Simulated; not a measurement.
# In3Sb: how settings move the results

Aim, for In3Sb: sweep the SCF method.

Program: an electronic-structure code. Level of theory: DFT r2SCAN, scalar-relativistic, plane waves, PAW. These are calculated values, not measurements.

2 further runs of the same task are left out: 1 that didn't finish, 1 set aside as unsound or not needed. Runs told in other sessions of the task aren't counted.

## Step 1: The structure to begin with

It takes space group Pm-3m (No. 221, cubic). The conventional cell has a = 4.837 Å, b = 4.837 Å, c = 4.837 Å, α = 90.00°, β = 90.00°, γ = 90.00°. In (site symmetry 4/mmm) has 8 In at 3.42 Å and 4 Sb at 3.42 Å in its first shell of neighbours. Sb (site symmetry m-3m) is surrounded by 12 In at 3.42 Å.

As a file:

```cif
data_structure
_symmetry_space_group_name_H-M 'P 1'
_symmetry_Int_Tables_number 1
_cell_length_a 4.8370
_cell_length_b 4.8370
_cell_length_c 4.8370
_cell_angle_alpha 90.000
_cell_angle_beta 90.000
_cell_angle_gamma 90.000
_cell_volume 113.17
loop_
_atom_site_label
_atom_site_type_symbol
_atom_site_fract_x
_atom_site_fract_y
_atom_site_fract_z
_atom_site_occupancy
In1 In 0.50000 0.50000 0.00000 1
In2 In 0.50000 0.00000 0.50000 1
In3 In 0.00000 0.50000 0.50000 1
Sb1 Sb 0.00000 0.00000 0.00000 1
```

Source of the structure: the Materials Project (structure only). It is taken as it stands there.

## Step 2: The base input

The input, input.yaml:

```yaml
crystal:
  lattice:
    - [4.836962, 0.0, 0.0]
    - [0.0, 4.836962, 0.0]
    - [0.0, 0.0, 4.836962]
  atoms:
    - { symbol: In, position: [0.5, 0.5, 0.0] }
    - { symbol: In, position: [0.5, 0.0, 0.5] }
    - { symbol: In, position: [0.0, 0.5, 0.5] }
    - { symbol: Sb, position: [0.0, 0.0, 0.0] }
basis:
  ecutwfc: 500
kpoints:
  mp_grid: { grid: [10, 10, 10] }
hamiltonian:
  xc: r2scan
scf:
  occupations: { method: gaussian, width: 0.1 }
output:
  forces: true
  stress: true
  eigenvalues: true
  populations: true
  write_density: true
  write_potential: true
  elf: true
  volumetric_format: npy
```

It was run beforehand and gave: -5833.5876 eV/atom at zero smearing, pressure -1.21 GPa, largest force 0.000 eV/Å, no gap on the mesh, in 8 SCF cycles and 22 s.

## Step 3: SCF method set to broyden

Changes to input.yaml since step 2:

```diff
@@ -18,2 +18,6 @@
   occupations: { method: gaussian, width: 0.1 }
+  mixing: { algorithm: broyden }
+  max_iter: 120
+  lower_state_search: "off"
+  initial_density: { chi_scale: 0, normalization: atom }
 output:
@@ -22,6 +26 @@
   eigenvalues: true
-  populations: true
-  write_density: true
-  write_potential: true
-  elf: true
-  volumetric_format: npy
```

Run with:

```bash
$ dft run input.yaml --threads 1 --pin off --max-ram 2560MiB --backend cpu --events-out ev --progress --plain --runs-dir out
```

Standard output, shortened:

```text
Warning: RAYON_NUM_THREADS=1 ignored (pool sized by the plan → 1); use --threads N
[...]
Pseudopotentials: kind: paw
Pseudopotential: In, paw, valence charge 13, recommended cutoff 500 eV (meta_gga), In.paw
Pseudopotential: Sb, paw, valence charge 15, recommended cutoff 500 eV (meta_gga), Sb.paw
Functional definition: r2SCAN
[...]
Crystal: 4 atoms, lattice volume = 113.167 Å³
Basis set: ecut = 500 eV, 2897 PW (Γ), exchange–correlation on 144×144×144 points (64 copies of the dense FFT grid, shifted against one another)
Bands: 33, of which v1, the nominal top of the filled ones, is band 27 counted from 1 (26 counted from 0)
Symmetry: 48 space group operations
Space group: Pm-3m (ITA 221), of the structure as read, at distance tolerance 4.8e-5 Å
k-points: 56 of 1000
[...]
SCF iter   1: F=-23334.197548 eV  HF=-23334.360696 eV  |F-HF|=1.63e-1  |Δ(HF+E_count)|=         —  Δρ=1.26e-2  dr2=3.56e-1  dr2_τ=1.61e-3  ethr=6.58e-4  ⟨swp⟩=1.2  Hψ=10907  notcnv=0
[...]
SCF iter  10: F=-23334.356367 eV  HF=-23334.356367 eV  |F-HF|=1.53e-7  |Δ(HF+E_count)|=   1.59e-7  Δρ=5.90e-6  dr2=3.25e-8  dr2_τ=5.66e-10  ethr=1.85e-10  ⟨swp⟩=5.6  Hψ=8013  notcnv=0
[...]
SCF converged after 10 iterations
Stability not checked: this state was not tested for a lower state beside it, because the mixer in use, unlike msr1, does not test its closes by its own steps (another_mixer; see scf.mixing.algorithm and scf.lower_state_search)
Free energy (F): -23334.356367 eV
[...]
E sigma→0 (E₀):  -23334.350397 eV
Entropy (-TS):   -0.011940 eV (-2.985 meV/atom)
Fermi energy:    9.427197 eV
[...]
--- Forces (eV/Å), atoms counted from 1 ---
  atom   1  In     0.00000000    -0.00000000    -0.00000000
  atom   2  In     0.00000000    -0.00000000     0.00000000
  atom   3  In     0.00000000     0.00000000     0.00000000
  atom   4  Sb     0.00000000     0.00000000     0.00000000
[...]
--- Stress (GPa, compression-positive) ---
       -1.205774       0.000000       0.000000
       -0.000000      -1.205774       0.000000
        0.000000       0.000000      -1.205774
  P = ⅓ Tr σ = -1.2058 GPa (-12.058 kbar)
--- Band table (eV; the first three rows and the last of 56) ---
[...]
```

It took 16 s on 1 thread of Oxide Virtual Turin-like (Zen 5), shared host; peak memory 0.7 GiB.

This run gives -5833.5876 eV/atom at zero smearing, pressure -1.21 GPa and no gap on the mesh.

## Step 4: SCF method set to msr1

Changes to input.yaml since step 3:

```diff
@@ -18,3 +18,3 @@
   occupations: { method: gaussian, width: 0.1 }
-  mixing: { algorithm: broyden }
+  mixing: { algorithm: msr1 }
   max_iter: 120
```

Run with:

```bash
$ dft run input.yaml --threads 1 --pin off --max-ram 2560MiB --backend cpu --events-out ev --progress --plain --runs-dir out
```

Standard output, shortened:

```text
Warning: RAYON_NUM_THREADS=1 ignored (pool sized by the plan → 1); use --threads N
[...]
Pseudopotentials: kind: paw
Pseudopotential: In, paw, valence charge 13, recommended cutoff 500 eV (meta_gga), In.paw
Pseudopotential: Sb, paw, valence charge 15, recommended cutoff 500 eV (meta_gga), Sb.paw
Functional definition: r2SCAN
[...]
Crystal: 4 atoms, lattice volume = 113.167 Å³
Basis set: ecut = 500 eV, 2897 PW (Γ), exchange–correlation on 144×144×144 points (64 copies of the dense FFT grid, shifted against one another)
Bands: 33, of which v1, the nominal top of the filled ones, is band 27 counted from 1 (26 counted from 0)
Symmetry: 48 space group operations
Space group: Pm-3m (ITA 221), of the structure as read, at distance tolerance 4.8e-5 Å
k-points: 56 of 1000
[...]
SCF iter   1: F=-23334.197548 eV  HF=-23334.360696 eV  |F-HF|=1.63e-1  |Δ(HF+E_count)|=         —  Δρ=1.26e-2  dr2=3.56e-1  dr2_τ=1.61e-3  ethr=6.58e-4  ⟨swp⟩=1.2  Hψ=10907  notcnv=0
[...]
SCF iter   9: F=-23334.356367 eV  HF=-23334.356367 eV  |F-HF|=1.64e-8  |Δ(HF+E_count)|=   1.05e-7  Δρ=3.06e-6  dr2=1.40e-8  dr2_τ=1.47e-10  ethr=1.85e-10  ⟨swp⟩=7.5  Hψ=7532  notcnv=0
[...]
SCF converged after 9 iterations
Free energy (F): -23334.356367 eV
[...]
E sigma→0 (E₀):  -23334.350397 eV
Entropy (-TS):   -0.011941 eV (-2.985 meV/atom)
Fermi energy:    9.427206 eV
[...]
--- Forces (eV/Å), atoms counted from 1 ---
  atom   1  In    -0.00000000    -0.00000000    -0.00000000
  atom   2  In    -0.00000000    -0.00000000     0.00000000
  atom   3  In     0.00000000    -0.00000000     0.00000000
  atom   4  Sb    -0.00000000     0.00000000     0.00000000
[...]
--- Stress (GPa, compression-positive) ---
       -1.205932      -0.000000       0.000000
        0.000000      -1.205932      -0.000000
        0.000000       0.000000      -1.205932
  P = ⅓ Tr σ = -1.2059 GPa (-12.059 kbar)
--- Band table (eV; the first three rows and the last of 56) ---
[...]
```

Wall time 18 s (1 thread of Oxide Virtual Turin-like (Zen 5), shared host); peak memory 0.7 GiB.

Read-out: -5833.5876 eV/atom at zero smearing, pressure -1.21 GPa and no gap on the mesh.

## Step 5: SCF method set to direct-min

Changes to input.yaml since step 4:

```diff
@@ -18,6 +18,3 @@
   occupations: { method: gaussian, width: 0.1 }
-  mixing: { algorithm: msr1 }
-  max_iter: 120
-  lower_state_search: "off"
-  initial_density: { chi_scale: 0, normalization: atom }
+  algorithm: direct_min
 output:
```

Run with:

```bash
$ dft run input.yaml --threads 1 --pin off --max-ram 2560MiB --backend cpu --events-out ev --progress --plain --runs-dir out
```

Standard output, shortened:

```text
Warning: RAYON_NUM_THREADS=1 ignored (pool sized by the plan → 1); use --threads N
[...]
Pseudopotentials: kind: paw
Pseudopotential: In, paw, valence charge 13, recommended cutoff 500 eV (meta_gga), In.paw
Pseudopotential: Sb, paw, valence charge 15, recommended cutoff 500 eV (meta_gga), Sb.paw
Functional definition: r2SCAN
[...]
Crystal: 4 atoms, lattice volume = 113.167 Å³
Basis set: ecut = 500 eV, 2897 PW (Γ), exchange–correlation on 144×144×144 points (64 copies of the dense FFT grid, shifted against one another)
Bands: 33, of which v1, the nominal top of the filled ones, is band 27 counted from 1 (26 counted from 0)
Symmetry: 48 space group operations
Space group: Pm-3m (ITA 221), of the structure as read, at distance tolerance 4.8e-5 Å
k-points: 56 of 1000
[...]
SCF converged after 6 iterations
Stability not checked: this state was not tested for a lower state beside it, because a direct minimisation reached the state, and no test of it is asked (direct_minimisation; see scf.lower_state_search)
Free energy (F): -23334.356367 eV
[...]
E sigma→0 (E₀):  -23334.350397 eV
Entropy (-TS):   -0.011940 eV (-2.985 meV/atom)
Fermi energy:    9.427217 eV
[...]
--- Forces (eV/Å), atoms counted from 1 ---
  atom   1  In     0.00000000    -0.00000000     0.00000000
  atom   2  In     0.00000000    -0.00000000    -0.00000000
  atom   3  In     0.00000000    -0.00000000     0.00000000
  atom   4  Sb     0.00000000    -0.00000000     0.00000000
[...]
--- Stress (GPa, compression-positive) ---
       -1.205925       0.000000      -0.000000
        0.000000      -1.205925      -0.000000
        0.000000       0.000000      -1.205925
  P = ⅓ Tr σ = -1.2059 GPa (-12.059 kbar)
--- Band table (eV; the first three rows and the last of 56) ---
[...]
```

Run time: 54 s. Hardware: 1 thread of Oxide Virtual Turin-like (Zen 5), shared host; peak memory 0.99 GiB.

Read-out: -5833.5876 eV/atom at zero smearing, pressure -1.21 GPa and no gap on the mesh.

## Step 6: SCF method set to davidson

Changes to input.yaml since step 5:

```diff
@@ -18,3 +18,3 @@
   occupations: { method: gaussian, width: 0.1 }
-  algorithm: direct_min
+  eigensolver: { kind: davidson }
 output:
```

Run with:

```bash
$ dft run input.yaml --threads 1 --pin off --max-ram 2560MiB --backend cpu --events-out ev --progress --plain --runs-dir out
```

Standard output, shortened:

```text
Warning: RAYON_NUM_THREADS=1 ignored (pool sized by the plan → 1); use --threads N
[...]
Pseudopotentials: kind: paw
Pseudopotential: In, paw, valence charge 13, recommended cutoff 500 eV (meta_gga), In.paw
Pseudopotential: Sb, paw, valence charge 15, recommended cutoff 500 eV (meta_gga), Sb.paw
Functional definition: r2SCAN
[...]
Crystal: 4 atoms, lattice volume = 113.167 Å³
Basis set: ecut = 500 eV, 2897 PW (Γ), exchange–correlation on 144×144×144 points (64 copies of the dense FFT grid, shifted against one another)
Bands: 33, of which v1, the nominal top of the filled ones, is band 27 counted from 1 (26 counted from 0)
Symmetry: 48 space group operations
Space group: Pm-3m (ITA 221), of the structure as read, at distance tolerance 4.8e-5 Å
k-points: 56 of 1000
[...]
SCF iter   1: F=—  HF=-23334.341125 eV  |F-HF|=—  |Δ(HF+E_count)|=         —  Δρ=6.63e-3  dr2=3.07e-2  dr2_τ=1.80e-3  ethr=1.77e-3  ⟨swp⟩=7.6  Hψ=8301  notcnv=0
[...]
SCF iter   8: F=-23334.356367 eV  HF=-23334.356367 eV  |F-HF|=1.96e-8  |Δ(HF+E_count)|=   2.10e-7  Δρ=5.67e-6  dr2=5.71e-8  dr2_τ=2.22e-10  ethr=1.37e-9  ⟨swp⟩=3.8  Hψ=3968  notcnv=0
[...]
SCF converged after 8 iterations
Free energy (F): -23334.356367 eV
[...]
E sigma→0 (E₀):  -23334.350397 eV
Entropy (-TS):   -0.011940 eV (-2.985 meV/atom)
Fermi energy:    9.427235 eV
[...]
--- Forces (eV/Å), atoms counted from 1 ---
  atom   1  In     0.00000000    -0.00000000     0.00000000
  atom   2  In    -0.00000000    -0.00000000     0.00000000
  atom   3  In     0.00000000     0.00000000     0.00000000
  atom   4  Sb    -0.00000000    -0.00000000    -0.00000000
[...]
--- Stress (GPa, compression-positive) ---
       -1.206060       0.000000       0.000000
        0.000000      -1.206060       0.000000
        0.000000       0.000000      -1.206060
  P = ⅓ Tr σ = -1.2061 GPa (-12.061 kbar)
--- Band table (eV; the first three rows and the last of 56) ---
[...]
```

Run time: 29 s. Hardware: 1 thread of Oxide Virtual Turin-like (Zen 5), shared host; peak memory 0.71 GiB.

Result: -5833.5876 eV/atom at zero smearing, pressure -1.21 GPa and no gap on the mesh.

## Step 7: Summary: the SCF method

Broyden and MSR1 are mixers and start from plain atomic densities here; direct minimisation and the Davidson eigensolver start from the program's default start, so the two pairs are not like for like.

```csv
SCF method,converged,SCF cycles,energy above the lowest (meV/atom),CPU time
broyden,yes,10,0.00,16 s
msr1,yes,9,0.00,18 s
direct-min,yes,6,0.00,54 s
davidson,yes,8,0.00,29 s
```

Times: CPU seconds on a shared machine, a rough guide.

Residual dr2 (eV) at cycles 1, 3, 5 and 9:

```csv
SCF method,1,3,5,9
broyden,3.6e-01,6.2e-03,5.8e-04,4.1e-07
msr1,3.6e-01,5.8e-03,5.6e-05,1.4e-08
direct-min,3.1e-02,2.8e-04,5.8e-08,done
davidson,3.1e-02,8.6e-04,1.5e-05,done
```

## Step 8: Summary of results

| quantity | value |
| --- | --- |
| fewest cycles, SCF method | 6 with direct-min |

In words: Cycles by SCF method: 6 for direct-min, up to 10 for broyden. Cycles differ in cost: the least time, 16 s, goes to broyden, and the two pairs had different starts. The converged energies agree, as they must where the state is the same. Spin-orbit coupling is left out for Sb.
